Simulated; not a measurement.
# LuNiC2 (Amm2): relaxation of cell and ions from a Python script

Aim: a relaxation of cell and ions, for LuNiC2 (Amm2), run from a script.

Program: an electronic-structure code through its Python package. Level of theory: DFT PBEsol, plane waves, PAW. These are calculated values, not measurements.

## 1. Starting point

The structure is orthorhombic, space group Amm2 (No. 38). The conventional cell has a = 3.448 Å, b = 4.457 Å, c = 5.914 Å, α = 90.00°, β = 90.00°, γ = 90.00°. Lu (site symmetry mm2) is surrounded by 8 C at 2.56 to 2.60 Å and 6 Ni at 2.88 to 2.89 Å. Around Ni (site symmetry mm2) lie 4 C at 1.91 to 1.96 Å. C (site symmetry m) is surrounded by 1 C at 1.37 Å and 2 Ni at 1.91 to 1.96 Å.

No structure file is read: the coordinates are typed or built in the script.

## 2. The code

lunic2_vcrelax.py reads:

```python
"""Relax cell and ions of LuNiC2."""

import itertools

import dft as az
import numpy as np

def edges_and_angles(cell):
    cell = np.asarray(cell)
    a, b, c = np.linalg.norm(cell, axis=1)
    cosines = cell[1] @ cell[2] / (b * c), cell[0] @ cell[2] / (a * c), cell[0] @ cell[1] / (a * b)
    return (a, b, c, *np.degrees(np.arccos(cosines)))

crystal = (
    az.Lattice.from_parameters(3.447703, 4.45673, 5.913998, alpha=90, beta=90, gamma=90)
    .space_group(38, hermann_mauguin="Amm2")
    .atom("Lu", (0.0, 0.5, 0.498233))
    .atom("Ni", (0.5, 0.5, 0.888905))
    .atom("C", (0.5, 0.654141, 0.198931))
    .primitive()
    .moments(Ni=1.5)
)

# a pressure is positive in compression
job = (
    crystal.calculation()
    .functional("PBEsol")
    .basis(380)
    .kpoints(spacing=0.44)
    .occupations(az.OccupationsMethod.COLD, width=0.3)
    .spin("collinear")
    .eigensolver("davidson", mixed_precision=False)
    .scf(max_iterations=200, algorithm="direct_min")
    .relax(force_tolerance=0.05, max_displacement=0.1, pressure=20 * az.kbar)
    .density()
)
steps = []


def follow(event):
    if event["event"] != "relax_step":
        return
    row = event["data"]
    steps.append(row)
    print(f"step {row['step']:3d}  E = {row['lagrangian_ev']:.5f} eV  largest force component = {row['allowed_force_max_ev_ang']:.4f} eV/A  P = {row['pressure_gpa']:.3f} GPa")


done = job.session().plan(threads=1).execute(on_event=follow)
r = done.report

first, last = steps[0], steps[-1]
symbols = [site.symbol for site in done.lattice.sites]
print(f"energy gained {first['lagrangian_ev'] - last['lagrangian_ev']:.4f} eV in {len(steps) - 1} steps")
for label, vectors in (("before", first["cell_ang"]), ("after", done.lattice.cell_ang)):
    print(label, "a b c (A) {:.4f} {:.4f} {:.4f}  angles {:.2f} {:.2f} {:.2f}".format(*edges_and_angles(vectors)), f" V = {abs(np.linalg.det(vectors)):.3f} A^3")
print("final stress xx yy zz (GPa, compression positive):", np.round(np.diag(r["stress_gpa"]), 3) + 0.0)

print("relaxed fractional positions")
for site in done.lattice.sites:
    print(f"  {site.symbol:2s}", " ".join(f"{v % 1:8.5f}" for v in np.round(site.position_frac, 5)))

print("atom   start x y z (A)              end x y z (A)")
for symbol, a, b in zip(symbols, first["positions_ang"], last["positions_ang"]):
    print(f"{symbol:3s}", " ".join(f"{v:8.4f}" for v in a), "  ", " ".join(f"{v:8.4f}" for v in b))

n_atoms = len(r["lattice"]["sites"])
print("F =", round(r["free_energy_ev"], 4), "eV for", n_atoms, "atoms")
print("E(sigma -> 0) =", round(r["energy_sigma0_ev"], 4), "eV, TS =", round(r["entropy_ts_ev"], 5), "eV")
print("closed by", r["closed_by"], "after", r["n_iterations"], "iterations")

print("site moments (muB):", [round(m, 2) for m in r["site_moments_mub"]])
print("electrons up, down:", [round(n, 3) for n in r["spin_occupation_sums"]])

# valence electrons inside a sphere about each atom
rho = done.density()
total = sum(channel.density_e_per_ang3 for channel in rho.channels[:2])
grid_cell = np.asarray(rho.fft_grid_basis) @ done.lattice.cell_ang
mesh = np.stack(np.meshgrid(*[np.arange(n) / n for n in rho.dims], indexing="ij"), axis=-1)
for site in done.lattice.sites:
    offset = mesh - site.position_ang @ np.linalg.inv(grid_cell)
    offset -= offset.round()
    distance = np.min([np.linalg.norm((offset + shift) @ grid_cell, axis=-1) for shift in itertools.product((-1, 0, 1), repeat=3)], axis=0)
    inside = [total[distance < radius].sum() * rho.cell_volume_ang3 / total.size for radius in (0.8, 1.0, 1.2)]
    print(site.symbol, "electrons within 0.8, 1.0, 1.2 A:", np.round(inside, 2))
```

## 3. The input behind the calls

The engine receives this input:

```yaml
crystal:
  lattice:
    a: 3.447703
    b: 4.45673
    c: 5.913998
    alpha: 90.0
    beta: 90.0
    gamma: 90.0
  space_group: 38
  setting:
    hermann_mauguin: Amm2
  atoms:
    - { symbol: Lu, position: [0.0, 0.5, 0.498233] }
    - { symbol: Ni, position: [0.5, 0.5, 0.888905] }
    - { symbol: C, position: [0.5, 0.654141, 0.198931] }
  reduce_to_primitive: true
basis:
  ecutwfc: 380.0
kpoints:
  mp_grid:
    kspacing: 0.44
hamiltonian:
  xc: pbesol
magnetization:
  spin_polarized: true
  per_species:
    Ni: 1.5
scf:
  max_iter: 200
  algorithm: direct_min
  occupations:
    method: cold
    width: 0.3
  eigensolver:
    kind: davidson
    mixed_precision: false
relax:
  f_tol: 0.05
  max_displacement: 0.1
  cell:
    p_target: 2.0
output:
  write_density: true
```

## 4. Launch

Command:

```console
$ python lunic2_vcrelax.py
```

Output:

```text
DeckWarning: basis.ecutwfc = 380 eV is below the records' recommended 420 eV, and the density's cutoff is lower with it unless basis.ecutrho_ratio is high enough to keep the records' density cutoff: compare with a run at a higher cutoff
RunWarning: the starting moments were not kept: the SCF closed with an absolute magnetisation of 2.3e-7 μB, where they sum to 1.5 μB in size (1 site). That is at most 0.1 of that sum. Measured as dr2_m measures the in/out step, that magnetisation stands 5.6e-14 eV from none, at or under the dr2_threshold of 1.0e-7 eV: [...]
step   1  E = -20911.30920 eV  largest force component = 0.1171 eV/A  P = -2.317 GPa
step   2  E = -20911.30297 eV  largest force component = 0.0944 eV/A  P = 3.909 GPa
step   3  E = -20911.31881 eV  largest force component = 0.0322 eV/A  P = 1.852 GPa
step   4  E = -20911.31866 eV  largest force component = 0.0179 eV/A  P = 1.987 GPa
step   5  E = -20911.31864 eV  largest force component = 0.0023 eV/A  P = 1.991 GPa
step   6  E = -20911.31204 eV  largest force component = 0.0040 eV/A  P = 1.802 GPa
step   7  E = -20911.31173 eV  largest force component = 0.0019 eV/A  P = 1.995 GPa
step   8  E = -20911.31143 eV  largest force component = 0.0019 eV/A  P = 1.991 GPa
energy gained 0.0022 eV in 7 steps
before a b c (A) 3.4477 3.7026 3.7026  angles 106.00 90.00 90.00  V = 45.436 A^3
after a b c (A) 3.3938 3.6824 3.6824  angles 105.90 90.00 90.00  V = 44.259 A^3
final stress xx yy zz (GPa, compression positive): [1.982 2.001 1.99 ]
relaxed fractional positions
  Lu  0.00000  0.00088  0.99912
  Ni  0.50000  0.61156  0.38844
  C   0.50000  0.45606  0.85350
  C   0.50000  0.14650  0.54394
atom   start x y z (A)              end x y z (A)
Lu    0.0000   2.2284   2.9465      0.0000   2.2186   2.9338
Ni    1.7239   2.2284  -0.6570      1.6969   2.2186  -0.6557
C     1.7239   2.9153   1.1765      1.6969   2.9054   1.1681
C     1.7239   1.5414   1.1765      1.6969   1.5318   1.1681
F = -20911.3114 eV for 4 atoms
E(sigma -> 0) = -20911.3063 eV, TS = 0.01529 eV
closed by deck_thresholds after 8 iterations
site moments (muB): [-0.0, -0.0, -0.0, -0.0]
electrons up, down: [25.5, 25.5]
Lu electrons within 0.8, 1.0, 1.2 A: [19.12 21.12 22.28]
Ni electrons within 0.8, 1.0, 1.2 A: [14.81 16.2  17.49]
C electrons within 0.8, 1.0, 1.2 A: [2.55 3.91 5.43]
C electrons within 0.8, 1.0, 1.2 A: [2.55 3.91 5.43]
```

(Warnings from the package without file and line, shortened, repeats left out.)

It took 84 s on 1 thread of AMD EPYC 7R43 (Zen 3), shared host; peak memory 0.57 GiB.

## 5. Size and end state of the run

The report of the run holds:

```
                                    item         value
                       SCF cycles in all            76
                         k-points solved            27
                             plane waves           737
                                   bands            32
                       valence electrons            51
                        free energy (eV)  -20911.31143
                        Fermi level (eV)        17.343
pressure (GPa; positive when compressed)          1.99
```

## 6. How the relaxation went

The steps of the relaxation:

```
step  E - E(step 1) (eV/cell)  largest force component (eV/Å)  pressure (GPa)  volume (Å³)
   1                   0.0000                          0.1171           -2.32        45.44
   2                   0.0062                          0.0944            3.91        43.65
   3                  -0.0096                          0.0322            1.85        44.36
   4                  -0.0095                          0.0179            1.99        44.32
   5                  -0.0094                          0.0023            1.99        44.32
   6                  -0.0028                          0.0040            1.80        44.32
   7                  -0.0025                          0.0019            2.00        44.26
   8                  -0.0022                          0.0019            1.99        44.26
```

Step 1 is the start. Steps 6, 8 each repeat the geometry before them on a plane-wave basis chosen anew, so the energy can jump there without any move. The cutoff lies under the recommended one, as the log warns, so the cell and pressures carry a basis error.

Lengths and angles in the start's conventional setting:

«Before» is this run's own start.

|  | before | after | change |
| --- | --- | --- | --- |
| a (Å) | 3.448 | 3.394 | -1.6 % |
| b (Å) | 4.457 | 4.437 | -0.4 % |
| c (Å) | 5.914 | 5.878 | -0.6 % |
| volume (Å³/atom) | 11.36 | 11.06 | -2.6 % |
| shortest distance (Å) | 1.374 | 1.374 | 0.0 % |
| space group (0.01 Å) | Amm2 | Amm2 | same |

Forces and stress were held to the start's 4 operations: a distortion of lower symmetry was not tested.

Under a set pressure the enthalpy E + pV is minimised, so E itself may rise.

## 7. Outcome

| quantity | value |
| --- | --- |
| free energy | -20911.3114 eV (-5227.8279 eV/atom) |
| moment, net / absolute | 0.00 / 0.00 μB per cell |
| moves of the relaxation | 5 |
| last largest force component | 0.0019 eV/Å |
| relaxed conventional cell | a = 3.394 Å, b = 4.437 Å, c = 5.878 Å, α = 90.00°, β = 90.00°, γ = 90.00° |
| space group at the end | Amm2 |

**Reading.** Over 5 moves the cell shrank by 2.6 % in volume under the 2 GPa asked, and the space group stayed Amm2. The starting moments died away: the state reached is non-magnetic. Caveats:
- The cutoff lies under the one recommended for these potentials.
- The SCF didn't keep the moments it started from (some shrank, vanished or turned); what is printed is the state reached.
- Under the recommended cutoff a pressure can be off by several GPa, even in sign.
- Part of the cell is held or a pressure is applied, so the end point needn't be the zero-pressure lattice.
- At a fixed pressure a relaxation lowers the enthalpy F + PV, while F alone can rise.
- The mesh is modest for a metal, so energies can be off by several to tens of meV an atom and pressures by half a GPa or more; differences at equal mesh fare better.
- Energies along a relaxation are free energies. Rows at an unchanged volume are solved on a plane-wave basis chosen afresh for that cell, so the energy jumps there and such rows are no steps of the walk.
- Symmetry holds the cell in this phase, whether or not it is the stable one at this pressure.
- Grid values close to the nuclei reflect the PAW or pseudopotential construction, not the all-electron fields.
- The structure comes from a database of computed cells and needn't be a stable or known phase. The starting moments were not kept in at least one run, so it stands on a weaker or other magnetic state than the one typed.
